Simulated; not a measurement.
# TiPd3: single points about a listed cell

How do energy, forces, pressure and gap of TiPd3 change under moves of single atoms, random distortions, further strains and shifts, other functionals? Each case is one self-consistent run.

Program: an electronic-structure code. Level of theory: DFT PBE, scalar-relativistic, plane waves, PAW. These are calculated values, not measurements.

1 further run of the same task is left out (set aside as unsound or not needed).

## (1) The starting structure

The structure is cubic, space group Pm-3m (No. 221). The conventional cell has a = 3.820 Å, b = 3.820 Å, c = 3.820 Å, α = 90.00°, β = 90.00°, γ = 90.00°. Ti (site symmetry m-3m) has 12 Pd at 2.70 Å as nearest neighbours. Pd (site symmetry 4/mmm) has 4 Ti at 2.70 Å and 8 Pd at 2.70 Å as nearest neighbours.

As a file:

```
Ti Pd
1.0
     3.82000    0.00000    0.00000
     0.00000    3.82000    0.00000
     0.00000    0.00000    3.82000
Ti Pd
1 3
Direct
  0.00000 0.00000 0.00000
  0.00000 0.50000 0.50000
  0.50000 0.00000 0.50000
  0.50000 0.50000 0.00000
```

The structure comes from the Crystallography Open Database.

## (2) Another functional, on a distorted cell: LDA

What differs from the listed cell: strain xx, yy, zz, yz, xz, xy = +3.3, +3.3, +3.3, +0.0, +0.0, +0.0 %.

input.yaml reads:

```yaml
crystal:
  lattice:
    - [3.9462892, 0.0, 0.0]
    - [0.0, 3.9462892, 0.0]
    - [0.0, 0.0, 3.9462892]
  atoms:
    - { symbol: Ti, position: [0.0, 0.0, 0.0] }
    - { symbol: Pd, position: [0.0, 0.5, 0.5] }
    - { symbol: Pd, position: [0.5, 0.0, 0.5] }
    - { symbol: Pd, position: [0.5, 0.5, 0.0] }
basis:
  ecutwfc: 420
kpoints:
  mp_grid: { grid: [12, 12, 12] }
hamiltonian:
  xc: lda
scf:
  occupations: { method: gaussian, width: 0.1 }
output:
  forces: true
  stress: true
  eigenvalues: true
```

Launch:

```
$ dft run input.yaml --threads 1 --pin off --max-ram 1331MiB --backend cpu --events-out ev --progress --plain --runs-dir out
```

Standard output (excerpt; [...] marks lines left out):

```text
Warning: RAYON_NUM_THREADS=1 ignored (pool sized by the plan → 1); use --threads N
[...]
Pseudopotentials: kind: paw
Pseudopotential: Ti, paw, valence charge 12, recommended cutoff 420 eV (normal), Ti.paw
Pseudopotential: Pd, paw, valence charge 18, recommended cutoff 420 eV (normal), Pd.paw
Functional definition: SPW92
[...]
Crystal: 4 atoms, lattice volume = 61.456 Å³
Basis set: ecut = 420 eV, 1213 PW (Γ)
Bands: 40, of which v1, the nominal top of the filled ones, is band 33 counted from 1 (32 counted from 0)
Symmetry: 48 space group operations
Space group: Pm-3m (ITA 221), of the structure as read, at distance tolerance 3.9e-5 Å
k-points: 84 of 1728
[...]
SCF iter   1: F=—  HF=-22986.615896 eV  |F-HF|=—  |Δ(HF+E_count)|=         —  Δρ=1.59e-2  dr2=1.88e-1  ethr=1.77e-3  ⟨swp⟩=4.9  Hψ=11689  notcnv=0
[...]
SCF iter   6: F=-22986.585986 eV  HF=-22986.585986 eV  |F-HF|=1.21e-8  |Δ(HF+E_count)|=   7.04e-8  Δρ=5.85e-6  dr2=2.26e-8  ethr=1.52e-10  ⟨swp⟩=6.7  Hψ=12558  notcnv=0
[...]
SCF converged after 6 iterations
Free energy (F): -22986.585986 eV
[...]
E sigma→0 (E₀):  -22986.582813 eV
Entropy (-TS):   -0.006347 eV (-1.587 meV/atom)
Fermi energy:    18.458007 eV
[...]
--- Forces (eV/Å), atoms counted from 1 ---
  atom   1  Ti    -0.00000000    -0.00000000    -0.00000000
  atom   2  Pd     0.00000000     0.00000000     0.00000000
  atom   3  Pd     0.00000000    -0.00000000     0.00000000
  atom   4  Pd     0.00000000    -0.00000000    -0.00000000
[...]
--- Stress (GPa, compression-positive) ---
      -15.982115       0.000000      -0.000000
       -0.000000     -15.982115       0.000000
        0.000000       0.000000     -15.982115
  P = ⅓ Tr σ = -15.9821 GPa (-159.821 kbar)
--- Band table (eV; the first three rows and the last of 84) ---
[...]
```

It took 3.9 s on 1 thread of an x86-64 CPU, shared host; peak memory 0.48 GiB.

## (3) A distortion that keeps the symmetry

Against the listed cell: strain xx, yy, zz, yz, xz, xy = +4.0, +4.0, +4.0, +0.0, +0.0, +0.0 %.

input.yaml, as its differences from that of step 2:

```diff
@@ -2,5 +2,5 @@
   lattice:
-    - [3.9462892, 0.0, 0.0]
-    - [0.0, 3.9462892, 0.0]
-    - [0.0, 0.0, 3.9462892]
+    - [3.9713102, 0.0, 0.0]
+    - [0.0, 3.9713102, 0.0]
+    - [0.0, 0.0, 3.9713102]
   atoms:
@@ -15,3 +15,3 @@
 hamiltonian:
-  xc: lda
+  xc: pbe
 scf:
@@ -22 +22,2 @@
   eigenvalues: true
+  populations: true
```

Launch:

```
$ dft run input.yaml --threads 1 --pin off --max-ram 1331MiB --backend cpu --events-out ev --progress --plain --runs-dir out
```

Standard output (excerpt; [...] marks lines left out):

```text
Warning: RAYON_NUM_THREADS=1 ignored (pool sized by the plan → 1); use --threads N
[...]
[... 3 set-up lines as earlier in the session ...]
Functional definition: PBE
[...]
Crystal: 4 atoms, lattice volume = 62.633 Å³
Basis set: ecut = 420 eV, 1237 PW (Γ), exchange–correlation on 54×54×54 points (8 copies of the dense FFT grid, shifted against one another)
Bands: 40, of which v1, the nominal top of the filled ones, is band 33 counted from 1 (32 counted from 0)
[... 1 set-up line as earlier in the session ...]
Space group: Pm-3m (ITA 221), of the structure as read, at distance tolerance 4.0e-5 Å
k-points: 84 of 1728
[...]
SCF iter   1: F=—  HF=-23420.752672 eV  |F-HF|=—  |Δ(HF+E_count)|=         —  Δρ=3.84e-3  dr2=4.15e-3  ethr=1.77e-3  ⟨swp⟩=4.9  Hψ=11573  notcnv=0
[...]
SCF converged after 6 iterations
Free energy (F): -23420.753835 eV
[...]
E sigma→0 (E₀):  -23420.750488 eV
Entropy (-TS):   -0.006694 eV (-1.674 meV/atom)
Fermi energy:    18.370801 eV
[...]
--- Forces (eV/Å), atoms counted from 1 ---
  atom   1  Ti     0.00000000    -0.00000000     0.00000000
  atom   2  Pd     0.00000000    -0.00000000     0.00000000
  atom   3  Pd     0.00000000    -0.00000000    -0.00000000
  atom   4  Pd     0.00000000     0.00000000     0.00000000
[...]
--- Stress (GPa, compression-positive) ---
       -5.816575       0.000000       0.000000
       -0.000000      -5.816575       0.000000
        0.000000       0.000000      -5.816575
  P = ⅓ Tr σ = -5.8166 GPa (-58.166 kbar)
--- Band table (eV; the first three rows and the last of 84) ---
[...]
--- Löwdin populations: 4 sites ---
  site symbol       q [e]
     0     Ti     12.4644
     1     Pd     17.3479
     2     Pd     17.3479
     3     Pd     17.3479
  spilling = 0.022605 (of n_electrons = 66.000000)
```

It took 4.8 s on 1 thread of an x86-64 CPU, shared host; peak memory 0.49 GiB.

Per atom:

```csv
atom,Löwdin electrons
Ti1,12.46
Pd2,17.35
Pd3,17.35
Pd4,17.35
```

The Löwdin counts miss 1.49 of the 66 electrons, which the atomic orbitals do not span, so they are no charges.

## (4) A distortion of lower symmetry

Against the listed cell: strain xx, yy, zz, yz, xz, xy = +1.4, +2.6, +2.6, +2.0, -0.2, +0.2 %; atoms moved by 0.15 Å root mean square, at most 0.25 Å.

input.yaml reads:

```yaml
crystal:
  lattice:
    - [3.871952, 0.0069524, -0.0069524]
    - [0.0069524, 3.919702, 0.0764]
    - [-0.0069524, 0.0764, 3.919702]
  atoms:
    - { symbol: Ti, position: [0.0600789945, -0.0169957696, 0.0169957696] }
    - { symbol: Pd, position: [-0.0153517917, 0.5190280551, 0.4809719449] }
    - { symbol: Pd, position: [0.4776363986, 0.0009959054, 0.5030281909] }
    - { symbol: Pd, position: [0.4776363986, 0.4969718091, -0.0009959054] }
basis:
  ecutwfc: 420
kpoints:
  mp_grid: { grid: [10, 10, 10] }
hamiltonian:
  xc: pbe
scf:
  occupations: { method: gaussian, width: 0.1 }
output:
  forces: true
  stress: true
  eigenvalues: true
```

Launch:

```
$ dft run input.yaml --threads 1 --pin off --max-ram 1331MiB --backend cpu --events-out ev --progress --plain --runs-dir out
```

Standard output (excerpt; [...] marks lines left out):

```text
Warning: RAYON_NUM_THREADS=1 ignored (pool sized by the plan → 1); use --threads N
[...]
[... 4 set-up lines as earlier in the session ...]
[...]
Crystal: 4 atoms, lattice volume = 59.466 Å³
Basis set: ecut = 420 eV, 1181 PW (Γ), exchange–correlation on 54×54×54 points (8 copies of the dense FFT grid, shifted against one another)
Bands: 40, of which v1, the nominal top of the filled ones, is band 33 counted from 1 (32 counted from 0)
Symmetry: 2 space group operations
Space group: Cm (ITA 8), of the structure as read, at distance tolerance 3.9e-5 Å
k-points: 282 of 1000 (time reversal used)
[...]
SCF iter   1: F=—  HF=-23420.470120 eV  |F-HF|=—  |Δ(HF+E_count)|=         —  Δρ=4.26e-3  dr2=3.50e-3  ethr=1.77e-3  ⟨swp⟩=5.1  Hψ=39371  notcnv=0
[...]
SCF iter   6: F=-23420.470638 eV  HF=-23420.470638 eV  |F-HF|=8.32e-9  |Δ(HF+E_count)|=   6.63e-8  Δρ=6.86e-6  dr2=2.87e-8  ethr=1.52e-10  ⟨swp⟩=6.9  Hψ=42433  notcnv=0
[...]
SCF converged after 6 iterations
Free energy (F): -23420.470638 eV
[...]
E sigma→0 (E₀):  -23420.468693 eV
Entropy (-TS):   -0.003891 eV (-0.973 meV/atom)
Fermi energy:    19.688286 eV
[...]
--- Forces (eV/Å), atoms counted from 1 ---
  atom   1  Ti    -1.39635897     0.52567055    -0.52567055
  atom   2  Pd    -0.20961025    -0.71341387     0.71341387
  atom   3  Pd     0.80298097     0.34294301     0.15519056
  atom   4  Pd     0.80298097    -0.15519056    -0.34294301
[...]
--- Stress (GPa, compression-positive) ---
        8.902133      -0.901474       0.901474
       -0.901474       7.326604      -4.419813
        0.901474      -4.419813       7.326604
  P = ⅓ Tr σ = 7.8518 GPa (78.518 kbar)
--- Band table (eV; the first three rows and the last of 282) ---
[...]
```

Wall time 23 s (1 thread of an x86-64 CPU, shared host); peak memory 0.75 GiB.

## (5) A random distortion, cell strained

Against the listed cell: strain xx, yy, zz, yz, xz, xy = +3.2, -1.8, -0.9, +1.0, -0.6, +2.1 %; atoms moved by 0.03 Å root mean square, at most 0.04 Å.

input.yaml reads:

```yaml
crystal:
  lattice:
    - [3.9406356, 0.0818244, -0.022156]
    - [0.0818244, 3.7501322, 0.0369776]
    - [-0.022156, 0.0369776, 3.7873008]
  atoms:
    - { symbol: Ti, position: [-0.0051125654, 0.0027251309, -0.003986911] }
    - { symbol: Pd, position: [0.0097277487, 0.5023115183, 0.5002513089] }
    - { symbol: Pd, position: [0.5002172775, 0.002591623, 0.5028534031] }
    - { symbol: Pd, position: [0.4951675393, 0.4923717277, 0.000882199] }
basis:
  ecutwfc: 420
kpoints:
  mp_grid: { grid: [10, 10, 10] }
hamiltonian:
  xc: pbe
scf:
  occupations: { method: gaussian, width: 0.1 }
output:
  forces: true
  stress: true
  eigenvalues: true
```

Launch:

```
$ dft run input.yaml --threads 1 --pin off --max-ram 1331MiB --backend cpu --events-out ev --progress --plain --runs-dir out
```

Standard output (excerpt; [...] marks lines left out):

```text
Warning: RAYON_NUM_THREADS=1 ignored (pool sized by the plan → 1); use --threads N
[...]
[... 4 set-up lines as earlier in the session ...]
[...]
Crystal: 4 atoms, lattice volume = 55.936 Å³
Basis set: ecut = 420 eV, 1089 PW (Γ), exchange–correlation on 54×54×54 points (8 copies of the dense FFT grid, shifted against one another)
Bands: 40, of which v1, the nominal top of the filled ones, is band 33 counted from 1 (32 counted from 0)
Symmetry: 1 space group operations
Space group: P1 (ITA 1), of the structure as read, at distance tolerance 3.8e-5 Å
k-points: 504 of 1000 (time reversal used)
[...]
SCF iter   1: F=—  HF=-23420.445466 eV  |F-HF|=—  |Δ(HF+E_count)|=         —  Δρ=5.53e-3  dr2=7.09e-3  ethr=1.77e-3  ⟨swp⟩=5.2  Hψ=70444  notcnv=0
[...]
SCF iter   6: F=-23420.445511 eV  HF=-23420.445511 eV  |F-HF|=1.59e-8  |Δ(HF+E_count)|=   4.11e-8  Δρ=6.91e-6  dr2=3.01e-8  ethr=1.52e-10  ⟨swp⟩=6.8  Hψ=69549  notcnv=0
[...]
SCF converged after 6 iterations
Free energy (F): -23420.445511 eV
[...]
E sigma→0 (E₀):  -23420.442612 eV
Entropy (-TS):   -0.005798 eV (-1.450 meV/atom)
Fermi energy:    21.193094 eV
[...]
--- Forces (eV/Å), atoms counted from 1 ---
  atom   1  Ti     0.07375812    -0.09707122     0.10900291
  atom   2  Pd    -0.65908643     0.07142177    -0.06714875
  atom   3  Pd     0.23383096    -0.41248209    -0.07297702
  atom   4  Pd     0.35147699     0.43812503     0.03112339
[...]
--- Stress (GPa, compression-positive) ---
       13.155279      -5.988421       1.441230
       -5.988420      21.199783      -3.367833
        1.441229      -3.367833      19.446794
  P = ⅓ Tr σ = 17.9340 GPa (179.340 kbar)
--- Band table (eV; the first three rows and the last of 504) ---
[...]
```

It took 37 s on 1 thread of an x86-64 CPU, shared host; peak memory 1 GiB.

## (6) A single atom displaced

Against the listed cell: atom 4 (Pd) moved by 0.38 Å.

input.yaml reads:

```yaml
crystal:
  lattice:
    - [3.82, 0.0, 0.0]
    - [0.0, 3.82, 0.0]
    - [0.0, 0.0, 3.82]
  atoms:
    - { symbol: Ti, position: [0.0, 0.0, 0.0] }
    - { symbol: Pd, position: [0.0, 0.5, 0.5] }
    - { symbol: Pd, position: [0.5, 0.0, 0.5] }
    - { symbol: Pd, position: [0.5842277487, 0.4528664921, -0.0179162304] }
basis:
  ecutwfc: 420
kpoints:
  mp_grid: { grid: [10, 10, 10] }
hamiltonian:
  xc: pbe
scf:
  occupations: { method: gaussian, width: 0.1 }
output:
  forces: true
  stress: true
  eigenvalues: true
```

Launch:

```
$ dft run input.yaml --threads 1 --pin off --max-ram 1331MiB --backend cpu --events-out ev --progress --plain --runs-dir out
```

Standard output (excerpt; [...] marks lines left out):

```text
Warning: RAYON_NUM_THREADS=1 ignored (pool sized by the plan → 1); use --threads N
[...]
[... 4 set-up lines as earlier in the session ...]
[...]
Crystal: 4 atoms, lattice volume = 55.743 Å³
Basis set: ecut = 420 eV, 1045 PW (Γ), exchange–correlation on 54×54×54 points (8 copies of the dense FFT grid, shifted against one another)
Bands: 40, of which v1, the nominal top of the filled ones, is band 33 counted from 1 (32 counted from 0)
[... 2 set-up lines as earlier in the session ...]
k-points: 504 of 1000 (time reversal used)
[...]
SCF iter   1: F=—  HF=-23419.774589 eV  |F-HF|=—  |Δ(HF+E_count)|=         —  Δρ=4.93e-3  dr2=3.84e-3  ethr=1.77e-3  ⟨swp⟩=5.2  Hψ=71086  notcnv=0
[...]
SCF iter   6: F=-23419.775278 eV  HF=-23419.775278 eV  |F-HF|=4.27e-9  |Δ(HF+E_count)|=   2.11e-8  Δρ=6.37e-6  dr2=1.84e-8  ethr=1.52e-10  ⟨swp⟩=6.8  Hψ=69331  notcnv=0
[...]
SCF converged after 6 iterations
Free energy (F): -23419.775278 eV
[...]
E sigma→0 (E₀):  -23419.771109 eV
Entropy (-TS):   -0.008338 eV (-2.084 meV/atom)
Fermi energy:    21.409619 eV
[...]
--- Forces (eV/Å), atoms counted from 1 ---
  atom   1  Ti     1.18147727    -0.79089811     0.02867023
  atom   2  Pd     2.58378626     0.15453457    -0.86248222
  atom   3  Pd     0.00779607    -1.27283985    -0.59094878
  atom   4  Pd    -3.77299026     1.90917670     1.42477250
[...]
--- Stress (GPa, compression-positive) ---
       26.016402      -0.582477      -2.660629
       -0.582477      23.144781       1.105812
       -2.660630       1.105812      28.337130
  P = ⅓ Tr σ = 25.8328 GPa (258.328 kbar)
--- Band table (eV; the first three rows and the last of 504) ---
[...]
```

Wall time 36 s (1 thread of an x86-64 CPU, shared host); peak memory 1 GiB.

(Part 1 of 2 ends here.)
